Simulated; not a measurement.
# SiO₂ with one O vacancy: a line through an energy map, part 2 of 2

One line of a two-coordinate grid on SiO₂ with one O vacancy (17 atoms in the cell, cell charge +2): shift of O12 across the path, along a normal is varied, at path of O12 from its site (0) to the vacancy (1), 2.613 Å = 0.250.

DFT LDA, scalar-relativistic, plane waves, PAW. Earlier steps stand in the parts before.

**7. Point (0.250, 0.000 Å)**

The input, input.yaml:

```yaml
crystal:
  lattice:
    - [-2.4333868794, 4.2147497096, 0.0]
    - [0.0, 0.0, 5.3651521237]
    - [7.3001606382, 4.2147497096, 0.0]
  atoms:
    - { symbol: Si, position: [0.7676536602, 0.3333333333, 0.2323463398] }
    - { symbol: Si, position: [0.2676536602, 0.3333333333, 0.7323463398] }
    - { symbol: Si, position: [0.4646926795, 0.6666666667, 0.0] }
    - { symbol: Si, position: [0.9646926795, 0.6666666667, 0.5] }
    - { symbol: Si, position: [0.2676536602, 0.0, 0.2676536602] }
    - { symbol: Si, position: [0.7676536602, 0.0, 0.7676536602] }
    - { symbol: O, position: [0.070688496, 0.2213245393, 0.2055640003] }
    - { symbol: O, position: [0.570688496, 0.2213245393, 0.7055640003] }
    - { symbol: O, position: [0.7730017524, 0.5546578727, 0.3618737519] }
    - { symbol: O, position: [0.2730017524, 0.5546578727, 0.8618737519] }
    - { symbol: O, position: [0.6563097516, 0.887991206, 0.9325622479] }
    - { symbol: O, position: [0.2438287522, 0.806004397, 0.2117352481] }
    - { symbol: O, position: [0.7730017524, 0.7786754607, 0.6381262481] }
    - { symbol: O, position: [0.6563097516, 0.4453421273, 0.0674377521] }
    - { symbol: O, position: [0.1563097516, 0.4453421273, 0.5674377521] }
    - { symbol: O, position: [0.570688496, 0.112008794, 0.2944359997] }
    - { symbol: O, position: [0.070688496, 0.112008794, 0.7944359997] }
total_charge: 2
basis:
  ecutwfc: 420
kpoints:
  mp_grid: { grid: [4, 4, 2] }
hamiltonian:
  xc: lda
  pseudopotentials: { kind: paw, paw: { folder: soft_1 } }
scf:
  occupations: { method: gaussian, width: 0.05 }
output:
  forces: true
  stress: true
  eigenvalues: true
  write_density: true
  write_potential: true
  elf: true
  volumetric_format: npy
```

Run with:

```bash
dft run input.yaml --threads 4 --pin off --max-ram 8192MiB --backend cpu --events-out ev --progress --plain --runs-dir out
```

The log of the run:

```text
[... 36 lines left out ...]
SCF 1 converged in 9 iterations: F = -9773.926410 eV  dr2 = 5.54e-8
SCF converged after 9 iterations
Free energy (F): -9773.926410 eV
Harris-Foulkes:  -9773.926410 eV  (|F-HF|=2.55e-8)
Internal energy: -9773.926410 eV  (E = F + TS)
E sigma→0 (E₀):  -9773.926410 eV
Fermi energy:    2.682352 eV
--- Per-component energies (eV) ---
  E_band       = -421.012648
  E_kinetic    = 2124.753690
  E_local      = -5567.267818  (includes V_loc(G=0)·N_el)
  E_nonlocal   = 746.281442
  E_hartree    = 2029.956677
  E_xc         = -1095.560491
  E_vxc        = -1264.858979  (∫ρ·V_xc dr)
  E_paw        = -4594.830871  (= ΣΔE_a)
  E_vpaw       = -519.842819  (= ΣTr[D̂ρ^β])
  E_aug_tail   = 0.009382  (compensation charges beyond the density's cutoff)
  E_ewald      = -3418.840540
  E_core_change = 1.572121  (= ΣΔE_core)
  E_smearing   = -0.000000  (= −TS)
  E_closure    = 0.000000  (closes the sum)
  E_deformation_potential = 23.568267  (in the stress; not in F)
  Σ components = -9773.926410   (vs F -9773.926410, Δ=0.00e0)
--- Forces (eV/Å), atoms counted from 1 ---
  atom   1  Si    -0.45671002    -0.50774791    -0.14949129
  atom   2  Si     0.96300561     1.39746517    -0.74962145
  atom   3  Si    -1.06056270     0.09549911    -1.14582411
  atom   4  Si     2.73754533    -1.55097435    -3.93379473
  atom   5  Si    15.03279467    17.17623612    56.97871915
  atom   6  Si     0.73049361     0.32483446     1.85005268
  atom   7  O      0.88672370     0.69543525    -0.10885403
  atom   8  O     -0.21296371    -0.21631791    -0.02667748
  atom   9  O      0.43551402     1.11854404     1.57917561
  atom  10  O      1.07482495     0.53009722     1.08377249
  atom  11  O      1.74567295    -0.24503939    -0.58897665
  atom  12  O    -19.78545264   -17.33993591   -56.60006335
  atom  13  O     -2.02442124     0.02319557    -0.12002106
  atom  14  O      0.64424503    -0.46001530     0.78340950
  atom  15  O     -1.36574873    -0.99992728     1.50396839
  atom  16  O      0.98547848     0.15559830    -0.22070692
  atom  17  O     -0.33037409    -0.19694546    -0.13506699
  max |Σ_I F_I| component: 6.52e-5 eV/Å
--- Stress (GPa, compression-positive) ---
        1.499224       5.162453      14.074298
        5.162453       5.323767      13.761152
       14.074301      13.761154      44.583295
  P = ⅓ Tr σ = 17.1354 GPa (171.354 kbar)
--- Band table (eV; the first three rows and the last of 20) ---
  k-point 0: bands = ["-17.6207", "-16.8780", "-16.2203", "-15.9223", "-15.7962", "-15.4100", "-15.0417", "-14.9173", "-14.8456", "-14.6645", "-14.1590", "-6.4597", "-5.8591", "-5.4449", "-5.2325", "-3.7661", "-3.5877", "-3.5205", "-3.2439", "-3.1023", "-2.9014", "-2.5155", "-1.8250", "-1.3730", "-1.1983", "-1.0387", "-0.8380", "-0.6453", "-0.3971", "-0.2384", "-0.0364", "0.1494", "0.2473", "0.3895", "0.6661", "0.6712", "0.9259", "1.1294", "1.2357", "1.3250", "1.6013", "1.7235", "2.0048", "2.3718", "2.9550", "6.6116", "7.8262", "9.1514", "9.6668", "10.0639", "10.7481", "11.1069", "11.5836", "11.6501", "12.1285", "12.5653", "12.8104", "13.0081", "13.1937", "13.3191", "13.3496"]
  k-point 1: bands = ["-17.6137", "-16.8741", "-16.3497", "-15.8053", "-15.7083", "-15.4245", "-15.1343", "-14.9197", "-14.8308", "-14.6582", "-14.1592", "-6.3394", "-5.8697", "-5.7895", "-4.9723", "-3.7397", "-3.5857", "-3.4415", "-3.3025", "-3.1685", "-2.9009", "-2.5436", "-1.7818", "-1.4007", "-1.2100", "-1.0686", "-0.8735", "-0.6266", "-0.2687", "-0.1902", "-0.0497", "0.0442", "0.2700", "0.3764", "0.5796", "0.7083", "0.9448", "1.0826", "1.2501", "1.2832", "1.5810", "1.7596", "2.0072", "2.3751", "3.1454", "6.3749", "7.8884", "9.2654", "9.9057", "9.9924", "10.7385", "11.0190", "11.1967", "11.8298", "12.2229", "12.4876", "12.7869", "12.9186", "13.0627", "13.1201", "13.6286"]
  k-point 2: bands = ["-17.5787", "-16.8316", "-16.2807", "-16.0419", "-15.7946", "-15.3618", "-15.0872", "-14.9175", "-14.8386", "-14.5883", "-14.1560", "-6.7006", "-5.8649", "-5.3669", "-4.8753", "-3.8912", "-3.6405", "-3.5168", "-3.2685", "-3.0992", "-2.9312", "-2.5143", "-1.7985", "-1.2828", "-1.2089", "-0.9978", "-0.7529", "-0.6292", "-0.4363", "-0.1805", "0.0075", "0.1887", "0.2916", "0.3755", "0.5547", "0.6269", "0.7760", "1.0721", "1.1178", "1.3504", "1.5901", "1.7235", "1.9999", "2.3987", "3.1272", "6.6728", "7.6179", "9.4220", "9.7644", "10.1927", "10.7705", "11.1438", "11.4011", "11.7385", "12.1827", "12.5786", "12.7326", "12.8190", "12.9619", "13.3289", "13.4511"]
  k-point 19: bands = ["-17.4661", "-16.7071", "-16.2950", "-16.0706", "-15.5659", "-15.3976", "-15.2655", "-15.0734", "-14.8493", "-14.6200", "-14.4120", "-6.3242", "-5.7751", "-5.0844", "-4.4612", "-4.2348", "-4.1006", "-3.4350", "-3.3301", "-3.0452", "-2.6879", "-2.5216", "-1.9306", "-1.7160", "-1.5168", "-0.9973", "-0.8618", "-0.5716", "-0.1274", "-0.1120", "-0.0047", "0.1531", "0.3738", "0.5303", "0.6881", "0.8173", "0.9821", "1.1405", "1.1728", "1.1950", "1.5120", "1.7204", "1.7733", "1.9579", "3.2033", "6.7371", "7.7242", "9.4558", "10.3815", "10.9292", "10.9462", "11.4073", "11.8531", "12.0885", "12.2273", "12.2999", "12.4145", "12.5615", "12.7811", "13.1925", "13.3119"]
```

It took 5.4 s on 4 threads of Intel Xeon Platinum 8488C (Sapphire Rapids), shared host; peak memory 0.71 GiB.

Density in a lattice plane of the grid's cell (edges 5.37 and 8.43 Å, at 0.244 of the third edge), which holds Si and O.

Ten even steps from '0' (0.01 e/Å³) to '9' (8.41 e/Å³):
```
0000000001000000
0000000145300000
0000000268410000
0000000123100000
0000000000000000
0000000000000000
0000001100000000
0000002320000000
0000002420000000
0000000100000000
0000000000000000
0000000000000000
0000000000000000
0000000000000110
0000000000014741
0000000000016962
0000000000002320
0000000000000000
0000000000000000
0000000000000000
```
Columns run along the first of these edges and rows up along the second, over one cell in 16 and 20 even steps from the bottom left corner. Atoms in the plane (fractional): Si at (0.33, 0.73), Si at (0.00, 0.27), O at (0.55, 0.86), O at (0.81, 0.21).

ELF in the same plane.

Ten even steps from ' ' (0.00) to '@' (0.87):
```
            --##%%@@%%##==..    
..--==::  ..**@@%%##%%%%++..    
++####++::::##@@##++%%@@**    ..
**##%%##==..==@@@@@@@@%%==    --
++**##**--::::--****++==..    ::
::--==--....::--::..          ..
  ........++%%@@%%++::          
        --##@@@@@@%%**--..      
        ==%%@@@@@@%%##++--..    
        --##@@@@@@##**==--::    
..        --****++==--::........
--::::                  ..::::--
..::--::..            ..==****--
::::--==--::..      --##%%@@%%::
..::++******--    ..##@@%%##%%++
..::**%%%%##==    ::%%@@##--%%%%
--::++####**::    ..**@@@@%%%%%%
..  ::==--::        ::**##**++--
                ......::::::..  
              ::++**++--..      
```
Columns run along the first of these edges and rows up along the second, over one cell in 16 and 20 even steps from the bottom left corner. Atoms in the plane (fractional): Si at (0.33, 0.73), Si at (0.00, 0.27), O at (0.55, 0.86), O at (0.81, 0.21).

Both are smooth fields of the valence electrons: close to the nuclei they are not physical.

The highest ELF values outside the cores: 0.89 beside O, off the lines to its neighbours, 0.6 Å from O; 0.87 on the O–Si line, 0.7 Å from O; 0.69 beside Si, off the lines to its neighbours, 1.0 Å from Si.

**8. Grid point (0.250, 0.125 Å)**

input.yaml: that of step 7 with these lines changed.

```diff
@@ -17,3 +17,3 @@
     - { symbol: O, position: [0.6563097516, 0.887991206, 0.9325622479] }
-    - { symbol: O, position: [0.2438287522, 0.806004397, 0.2117352481] }
+    - { symbol: O, position: [0.2688990401, 0.807169011, 0.2148720724] }
     - { symbol: O, position: [0.7730017524, 0.7786754607, 0.6381262481] }
@@ -37,5 +37 @@
   eigenvalues: true
-  write_density: true
-  write_potential: true
-  elf: true
-  volumetric_format: npy
```

Run with:

```bash
dft run input.yaml --threads 4 --pin off --max-ram 8192MiB --backend cpu --events-out ev --progress --plain --runs-dir out
```

The log of the run, cut to the lines that bear on the results:

```text
[...]
SCF converged after 9 iterations
Free energy (F): -9772.507996 eV
[...]
E sigma→0 (E₀):  -9772.507996 eV
Fermi energy:    2.663449 eV
[...]
--- Forces (eV/Å), atoms counted from 1 ---
  atom   1  Si    -0.32608662    -0.77495922    -0.23601813
  atom   2  Si     0.95398459     1.40211073    -0.75713461
  atom   3  Si    -0.89466820     0.35256919    -1.10042594
  atom   4  Si     2.82141723    -1.50410084    -3.90599230
  atom   5  Si    19.97277509    13.25938220    64.81647163
  atom   6  Si     0.75124125     0.31660436     1.83858375
  atom   7  O      0.81145300     0.74471443    -0.46206151
  atom   8  O     -0.21250006    -0.22021476    -0.01965112
[...]
--- Stress (GPa, compression-positive) ---
        3.409140       4.194288      17.811539
        4.194286       3.637623      10.830856
       17.811538      10.830856      50.330021
  P = ⅓ Tr σ = 19.1256 GPa (191.256 kbar)
--- Band table (eV; the first three rows and the last of 20) ---
[...]
```

Run time: 3.9 s. Hardware: 4 threads of Intel Xeon Platinum 8488C (Sapphire Rapids), shared host; peak memory 0.68 GiB.

**9. Point (0.250, 0.250 Å)**

input.yaml: that of step 8 with these lines changed.

```diff
@@ -17,3 +17,3 @@
     - { symbol: O, position: [0.6563097516, 0.887991206, 0.9325622479] }
-    - { symbol: O, position: [0.2688990401, 0.807169011, 0.2148720724] }
+    - { symbol: O, position: [0.293969328, 0.808333625, 0.2180088968] }
     - { symbol: O, position: [0.7730017524, 0.7786754607, 0.6381262481] }
@@ -37 +37,5 @@
   eigenvalues: true
+  write_density: true
+  write_potential: true
+  elf: true
+  volumetric_format: npy
```

Run with:

```bash
dft run input.yaml --threads 4 --pin off --max-ram 8192MiB --backend cpu --events-out ev --progress --plain --runs-dir out
```

The log of the run, cut to the lines that bear on the results:

```text
[...]
SCF converged after 9 iterations
Free energy (F): -9771.759572 eV
[...]
E sigma→0 (E₀):  -9771.759572 eV
Fermi energy:    2.648265 eV
[...]
--- Forces (eV/Å), atoms counted from 1 ---
  atom   1  Si    -0.18653067    -1.03820414    -0.29615334
  atom   2  Si     0.93327726     1.39360782    -0.77194328
  atom   3  Si    -0.79265684     0.65067172    -1.05094915
  atom   4  Si     2.87279238    -1.45122762    -3.85120004
  atom   5  Si    23.62290505     7.03498409    67.87685040
  atom   6  Si     0.75944701     0.30402864     1.82284723
  atom   7  O      0.71211699     0.80463392    -0.78736979
  atom   8  O     -0.20887045    -0.22391526    -0.01066727
[...]
--- Stress (GPa, compression-positive) ---
        5.267268       2.248817      20.517106
        2.248817       2.457355       6.285013
       20.517110       6.285013      52.667132
  P = ⅓ Tr σ = 20.1306 GPa (201.306 kbar)
--- Band table (eV; the first three rows and the last of 20) ---
[...]
```

Wall time 5.9 s (4 threads of Intel Xeon Platinum 8488C (Sapphire Rapids), shared host); peak memory 0.71 GiB.

**10. Variant: xc_grid 4, eigensolver.kind davidson, ecutwfc left out**

input.yaml: that of step 9 with these lines changed.

```diff
@@ -25,3 +25,3 @@
 basis:
-  ecutwfc: 420
+  xc_grid: 4
 kpoints:
@@ -33,9 +33,6 @@
   occupations: { method: gaussian, width: 0.05 }
+  eigensolver: { kind: davidson }
 output:
   forces: true
+  eigenvalues: true
   stress: true
-  eigenvalues: true
-  write_density: true
-  write_potential: true
-  elf: true
-  volumetric_format: npy
```

Run with:

```bash
dft run input.yaml --threads 4 --pin off --max-ram 8192MiB --backend cpu --events-out ev --progress --plain --runs-dir out
```

The log of the run, cut to the lines that bear on the results:

```text
Warning: <dir> the record states the generating functional pbe (its physics header spells it `PBE`), which answers neither for hamiltonian.xc's functional nor for the lda family's — results may be inconsistent (PPs are generated against a specific XC)
[...]
Warning: RAYON_NUM_THREADS=4 ignored (pool sized by the plan → 4); use --threads N
[...]
[... 4 set-up lines as earlier in the session ...]
[...]
Crystal: 17 atoms, lattice volume = 220.103 Å³
Basis set: ecut = 420 eV, 4289 PW (Γ), exchange–correlation on 144×144×240 points (64 copies of the dense FFT grid, shifted against one another)
Bands: 61, of which v1, the nominal top of the filled ones, is band 44 counted from 1 (43 counted from 0)
[... 2 set-up lines as earlier in the session ...]
k-points: 20 of 32 (time reversal used)
[...]
SCF iter   1: F=—  HF=-9794.778347 eV  |F-HF|=—  |Δ(HF+E_count)|=         —  Δρ=1.89e-1  dr2=7.09e1  ethr=1.00e-1  ⟨swp⟩=5.5  Hψ=4278  notcnv=0
[...]
SCF iter  10: F=-9771.759599 eV  HF=-9771.759599 eV  |F-HF|=1.21e-8  |Δ(HF+E_count)|=   3.93e-8  Δρ=3.79e-6  dr2=1.84e-8  ethr=3.18e-10  ⟨swp⟩=4.0  Hψ=2809  notcnv=0
[...]
SCF converged after 10 iterations
Free energy (F): -9771.759599 eV
[...]
E sigma→0 (E₀):  -9771.759599 eV
Fermi energy:    2.648230 eV
[...]
--- Forces (eV/Å), atoms counted from 1 ---
  atom   1  Si    -0.18658098    -1.03820762    -0.29617267
  atom   2  Si     0.93318329     1.39370735    -0.77188971
  atom   3  Si    -0.79272124     0.65064457    -1.05093300
  atom   4  Si     2.87286492    -1.45116834    -3.85117053
  atom   5  Si    23.62302380     7.03498326    67.87708681
  atom   6  Si     0.75945080     0.30388308     1.82284167
  atom   7  O      0.71213649     0.80461557    -0.78737792
  atom   8  O     -0.20880633    -0.22392845    -0.01071412
[...]
--- Stress (GPa, compression-positive) ---
        5.268407       2.248891      20.517120
        2.248891       2.458144       6.285541
       20.517120       6.285541      52.668321
  P = ⅓ Tr σ = 20.1316 GPa (201.316 kbar)
--- Band table (eV; the first three rows and the last of 20) ---
[...]
```

Wall time 6.1 s (4 threads of Intel Xeon Platinum 8488C (Sapphire Rapids), shared host); peak memory 0.77 GiB.

```csv
run,ending,energy change,pressure (GPa),gap (eV),force (eV/Å),cycles,time
step 9,converged,0,20.1,0.48,74.29,9,5.9 s
variant,converged,0.0 meV/atom,20.1,0.48,74.29,10,6.1 s
```

Changing the numerical grids and solver leaves the energy as it was (0.0 meV/atom).

**11. The run at (0.250, 0.375 Å)**

input.yaml: that of step 9 with these lines changed.

```diff
@@ -17,3 +17,3 @@
     - { symbol: O, position: [0.6563097516, 0.887991206, 0.9325622479] }
-    - { symbol: O, position: [0.293969328, 0.808333625, 0.2180088968] }
+    - { symbol: O, position: [0.3190396159, 0.809498239, 0.2211457211] }
     - { symbol: O, position: [0.7730017524, 0.7786754607, 0.6381262481] }
```

Run with:

```bash
dft run input.yaml --threads 4 --pin off --max-ram 8192MiB --backend cpu --events-out ev --progress --plain --runs-dir out
```

The log of the run, cut to the lines that bear on the results:

```text
Warning: <dir> the record states the generating functional pbe (its physics header spells it `PBE`), which answers neither for hamiltonian.xc's functional nor for the lda family's — results may be inconsistent (PPs are generated against a specific XC)
[...]
Warning: RAYON_NUM_THREADS=4 ignored (pool sized by the plan → 4); use --threads N
[...]
[... 4 set-up lines as earlier in the session ...]
[...]
Crystal: 17 atoms, lattice volume = 220.103 Å³
Basis set: ecut = 420 eV, 4289 PW (Γ)
Bands: 61, of which v1, the nominal top of the filled ones, is band 44 counted from 1 (43 counted from 0)
[... 2 set-up lines as earlier in the session ...]
k-points: 20 of 32 (time reversal used)
[...]
SCF iter   1: F=—  HF=-9794.998241 eV  |F-HF|=—  |Δ(HF+E_count)|=         —  Δρ=1.89e-1  dr2=7.13e1  ethr=3.10e-3  ⟨swp⟩=6.2  Hψ=5951  notcnv=0  defer=44
[...]
SCF iter   9: F=-9771.816233 eV  HF=-9771.816233 eV  |F-HF|=5.27e-8  |Δ(HF+E_count)|=   2.33e-8  Δρ=7.12e-6  dr2=8.99e-8  ethr=1.14e-10  ⟨swp⟩=23.4  Hψ=13194  notcnv=0
[...]
SCF converged after 9 iterations
Free energy (F): -9771.816233 eV
[...]
E sigma→0 (E₀):  -9771.816233 eV
Fermi energy:    2.638318 eV
[...]
--- Forces (eV/Å), atoms counted from 1 ---
  atom   1  Si    -0.05053777    -1.27317952    -0.32145734
  atom   2  Si     0.90067860     1.37004963    -0.79255910
  atom   3  Si    -0.77210972     0.95480699    -0.99917836
  atom   4  Si     2.88281361    -1.39031750    -3.76456078
  atom   5  Si    25.08092419     0.04800652    65.33960445
  atom   6  Si     0.75051247     0.28690454     1.80235494
  atom   7  O      0.59591418     0.87176384    -1.06898860
  atom   8  O     -0.20212257    -0.22689638    -0.00065908
[...]
--- Stress (GPa, compression-positive) ---
        6.653232      -0.287917      21.532028
       -0.287917       2.341757       1.325868
       21.532034       1.325868      51.073122
  P = ⅓ Tr σ = 20.0227 GPa (200.227 kbar)
--- Band table (eV; the first three rows and the last of 20) ---
[...]
```

Run time: 5.4 s. Hardware: 4 threads of Intel Xeon Platinum 8488C (Sapphire Rapids), shared host; peak memory 0.71 GiB.

**12. The run at (0.250, 0.500 Å)**

input.yaml: that of step 11 with these lines changed.

```diff
@@ -17,3 +17,3 @@
     - { symbol: O, position: [0.6563097516, 0.887991206, 0.9325622479] }
-    - { symbol: O, position: [0.3190396159, 0.809498239, 0.2211457211] }
+    - { symbol: O, position: [0.3441099038, 0.8106628531, 0.2242825455] }
     - { symbol: O, position: [0.7730017524, 0.7786754607, 0.6381262481] }
```

Run with:

```bash
dft run input.yaml --threads 4 --pin off --max-ram 8192MiB --backend cpu --events-out ev --progress --plain --runs-dir out
```

The log of the run, cut to the lines that bear on the results:

```text
Warning: <dir> the record states the generating functional pbe (its physics header spells it `PBE`), which answers neither for hamiltonian.xc's functional nor for the lda family's — results may be inconsistent (PPs are generated against a specific XC)
[...]
Warning: RAYON_NUM_THREADS=4 ignored (pool sized by the plan → 4); use --threads N
[...]
[... 4 set-up lines as earlier in the session ...]
[...]
Crystal: 17 atoms, lattice volume = 220.103 Å³
Basis set: ecut = 420 eV, 4289 PW (Γ)
Bands: 61, of which v1, the nominal top of the filled ones, is band 44 counted from 1 (43 counted from 0)
[... 2 set-up lines as earlier in the session ...]
k-points: 20 of 32 (time reversal used)
[...]
SCF iter   1: F=—  HF=-9795.558908 eV  |F-HF|=—  |Δ(HF+E_count)|=         —  Δρ=1.88e-1  dr2=7.12e1  ethr=3.10e-3  ⟨swp⟩=6.2  Hψ=5975  notcnv=0  defer=25
[...]
SCF iter  10: F=-9772.590284 eV  HF=-9772.590284 eV  |F-HF|=4.24e-9  |Δ(HF+E_count)|=   8.27e-9  Δρ=2.00e-6  dr2=9.67e-9  ethr=1.14e-10  ⟨swp⟩=22.6  Hψ=12289  notcnv=0
[...]
SCF converged after 10 iterations
Free energy (F): -9772.590284 eV
[...]
E sigma→0 (E₀):  -9772.590284 eV
Fermi energy:    2.636979 eV
[...]
--- Forces (eV/Å), atoms counted from 1 ---
  atom   1  Si     0.06073971    -1.45328559    -0.29388087
  atom   2  Si     0.85611695     1.32873427    -0.81642591
  atom   3  Si    -0.83949775     1.21991888    -0.94946690
  atom   4  Si     2.84049882    -1.31287804    -3.63409475
  atom   5  Si    24.07142179    -5.94673936    57.88809460
  atom   6  Si     0.71897847     0.26514080     1.77533983
  atom   7  O      0.46874183     0.94451571    -1.29999299
  atom   8  O     -0.19275390    -0.22856322     0.00916472
[...]
--- Stress (GPa, compression-positive) ---
        7.257261      -2.783339      20.663580
       -2.783339       3.293558      -2.742032
       20.663581      -2.742033      46.106520
  P = ⅓ Tr σ = 18.8858 GPa (188.858 kbar)
--- Band table (eV; the first three rows and the last of 20) ---
[...]
```

It took 6.4 s on 4 threads of Intel Xeon Platinum 8488C (Sapphire Rapids), shared host; peak memory 0.71 GiB.

**13. Results**

This closing draws on all 2 parts.

| shift of O12 across the path, along a normal (Å) | step | energy (eV) | slope (eV per Å) | band gap on the k-mesh (eV) | largest force on an atom (eV/Å) |
| --- | --- | --- | --- | --- | --- |
| −0.500 | 3 | 0.0 | 6.6 | 0.64 | 18.2 |
| −0.375 | 4 | 1.1 | 10.6 | 0.63 | 27.8 |
| −0.250 | 5 | 2.6 | 13.7 | 0.61 | 39.1 |
| −0.125 | 6 | 4.4 | 14.8 | 0.58 | 51.2 |
| 0.000 | 7 | 6.2 | 13.3 | 0.55 | 62.4 |
| 0.125 | 8 | 7.6 | 9.0 | 0.52 | 70.7 |
| 0.250 | 9 | 8.4 | 2.8 | 0.48 | 74.3 |
| 0.375 | 11 | 8.3 | −3.6 | 0.43 | 72.6 |
| 0.500 | 12 | 7.5 | −8.4 | 0.39 | 65.9 |

Energies count from the lowest point of the line. Slopes come from the forces (and the stress, where the cell changes), not from differences of energies.

```csv
run,outcome
"step 10, run with xc_grid 4, eigensolver.kind davidson, ecutwfc left out (against step 9)",0.0 meV/atom
```

What this shows: Along this line the energy keeps falling to −0.500 Å, the edge of the range. The highest point computed, at 0.250 Å, lies 8.4 eV above the lowest. This is one cut through a surface in two coordinates; the map's lowest point lies off it. The cell is charged and small, and no correction for images or background is made. The gap on the mesh closes on part of the grid. Where forces pass 15 eV/Å atoms stand far too close, the PAW spheres overlap strongly and those numbers are rough.

The gaps are Kohn-Sham values of a semilocal functional, not quasiparticle or optical gaps. Such gaps usually fall short of the measured ones.
